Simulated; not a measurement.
This script for a comparison of functionals at one structure of BaTiO3, space group P4/mmm with the program, Python API holds a mistake.

Script `xc.py`:
```python
# -*- coding: utf-8 -*-
"""One structure of BaTiO3 under several functionals."""

import logging
import sys
import warnings

import dft as az
import pandas as pd

logging.basicConfig(stream=sys.stdout, format="%(levelname)s %(message)s")
logger = logging.getLogger("run")
logger.setLevel(logging.INFO)

SETTINGS = {
    "filling": "Fixed",
    "mesh": (6, 6, 4),
}


def main():
    warnings.simplefilter("ignore", az.DeckWarning)

    crystal = (
        az.Lattice.of((4.112467, 0.0, 0.0), (0.0, 4.112467, 0.0), (0.0, 0.0, 5.035613))
        .atom("Ba", (0.0, 0.0, 0.0))
        .atom("Ti", (0.5, 0.5, 0.5))
        .atom("O", (0.0, 0.5, 0.5))
        .atom("O", (0.5, 0.0, 0.5))
        .atom("O", (0.0, 0.0, 0.5))
    )

    calculation = crystal.calculation().occupations(SETTINGS["filling"]).kpoints(*SETTINGS["mesh"]).stress()

    rows = []
    for value in ["pbesol", "blyp", "lda"]:
        rep = calculation.functional(value).run(threads=1).report
        rows.append((value, rep["free_energy_ev"] / len(rep["lattice"]["sites"]), rep["n_iterations"], sum(rep["stress_gpa"][i][i] for i in range(3)) / 3, rep["n_kpoints"]))

    table = pd.DataFrame(rows, columns=["functional", "F/atom (eV)", "iterations", "P (GPa)", "k-points"])
    print(table.round(5).to_string(index=False))


if __name__ == "__main__":
    main()
```

```console
$ python xc.py
RunWarning: iter 1: σ=0 fill of 20 bands saw a band overlap (occupied 9.3686 eV > unoccupied 7.6631 eV) — on an unconverged iterate often a transient of an unconverged empty band; one that stands at the close is told there (band_overlap_at_count); if the run fails to converge, the spectrum is likely genuinely metallic at σ=0 — use a smearing of finite width or the tetrahedron method (which not every kind of run takes: see the entry of scf.occupations.method in the input reference), with at least one empty band (raise scf.n_extra_bands, or leave it out; where the count is already the smallest k-point's plane-wave count, raise basis.ecutwfc first)
RunWarning: a fill by count may have filled part of one level: at k-index 0 the highest filled band, 9.314189 eV, and the lowest empty band, 9.314189 eV, stand 7.105e-15 eV apart, within the solve's uncertainty, 3.162e-4 eV. If they are one level, whatever splits it, however little, can move the result. A smearing (`scf.occupations.method` with a `width`) well over the split that the run's distortions make, where the deck can take one, can fill the level evenly. On an open shell (a free atom, a radical) an even fill, a smearing's or one that the run's symmetry operations hold, can lie tenths of an eV above a state that splits the level, and an energy difference taken against it is then off by as much. To look for that state on an open shell, re-run with `crystal.symmetry.detect: false`, without `crystal.symmetry.time_reversal: true` (on a non-collinear deck from a starting moment too), where the deck allows it, and compare the energies; that run can end on one of several states, or fail to converge. If the gap is true, a tighter SCF threshold (`scf.convergence.dr2_threshold`, or `saddle.dr2_threshold`, `phonons.dr2_threshold` by `fd` or `hamiltonian.hubbard.lr.dr2_threshold` where [...]
RunWarning: the bands overlap at the fill by count (20 filled at each k-point of a channel): the highest filled level, 9.512978 eV at k-index 12, stands 1.8322 eV over the lowest empty one, 7.680785 eV at k-index 27, so that a fill of the lowest levels lies lower and no gap is reported. A metal, or a carrier in a host's bands, wants a smearing of finite width or the tetrahedron method (`scf.occupations.method`). A defect's level that its images broaden is meant whole, and this fill is then the right one; a shifted mesh or single k-points narrow the overlap
Traceback (most recent call last):
  File "xc.py", line 45, in <module>
    main()
    ~~~~^^
  File "xc.py", line 37, in main
    rep = calculation.functional(value).run(threads=1).report
          ~~~~~~~~~~~~~~~~~~~~~~~~~~~~~~~~~^^^^^^^^^^^
  ...
dft.NonConvergedError: did not converge after 100 iterations: dr2 = 3.22e-2 (threshold 1.00e-7), under the density mixer `msr1`, which `scf.mixing.algorithm: auto` chose by the deck's other keys (type `scf.mixing.algorithm: msr1` to keep it); at k-index 1, counted from 0 in this SCF's own list of k-points, the highest band that the last eigensolve's fill by count filled, 10.043637 eV, and the lowest that it left empty, 10.043637 eV, lay 1.162e-11 eV apart, the closest at any k-point: where those lie closer than the levels still move from one iteration to the next, and no symmetry of the run holds them equal, such a fill need not settle, and opposed starting moments at zero total moment, or else a narrow smearing, may settle it (`scf.occupations.method`, Limitations, in the input reference); raise `scf.max_iter`, which need not help a stalled SCF, or adjust the mixing (`scf.mixing`) or, under a smearing, its width (`scf.occupations.width`, in either direction: another width is another result); this SCF holds its density and magnetisation to the symmetry operations that it keeps, and cannot end on a state that breaks one of them: if the state sought breaks one, re-run with [...]
$ echo $?
1
```
(Warnings from the package without file and line, shortened, repeats left out; library frames cut from the traceback.)

What is wrong, and how is it mended?

The fault: fixed occupations, though the bands overlap at this level of theory. The change:

```diff
--- before
+++ after
@@ -15,3 +15,4 @@
 SETTINGS = {
-    "filling": "Fixed",
+    "filling": "fermi_dirac",
+    "smearing_width": 0.1,
     "mesh": (6, 6, 4),
@@ -32,3 +33,8 @@
 
-    calculation = crystal.calculation().occupations(SETTINGS["filling"]).kpoints(*SETTINGS["mesh"]).stress()
+    calculation = (
+        crystal.calculation()
+        .occupations(SETTINGS["filling"], width=SETTINGS["smearing_width"])
+        .kpoints(*SETTINGS["mesh"])
+        .stress()
+    )
```

After the fix:

Running `python xc.py` prints:
```text
functional  F/atom (eV)  iterations  P (GPa)  k-points
    pbesol  -2003.64762           8 -5.42121        30
      blyp  -2036.38166           8  2.34164        30
       lda  -1978.97724           8 -8.52183        30
```

Caveats:
- No spin polarisation was allowed.
- BLYP can be off by several per cent in the lattices of metals, and by several GPa in the pressure at a fixed cell.
- The mesh is modest for a metal, so energies can be off by several to tens of meV an atom and pressures by half a GPa or more; differences at equal mesh fare better.
- Pressure is positive in compression.
- The structure comes from a database of computed cells and needn't be a stable or known phase.
- Total energies of different functionals can't be compared; pressures, moments and gaps at this one structure can.
- Hardware and time: 14 s on 1 thread of Arm Neoverse V1, on a shared host, peak memory 0.5 GiB.
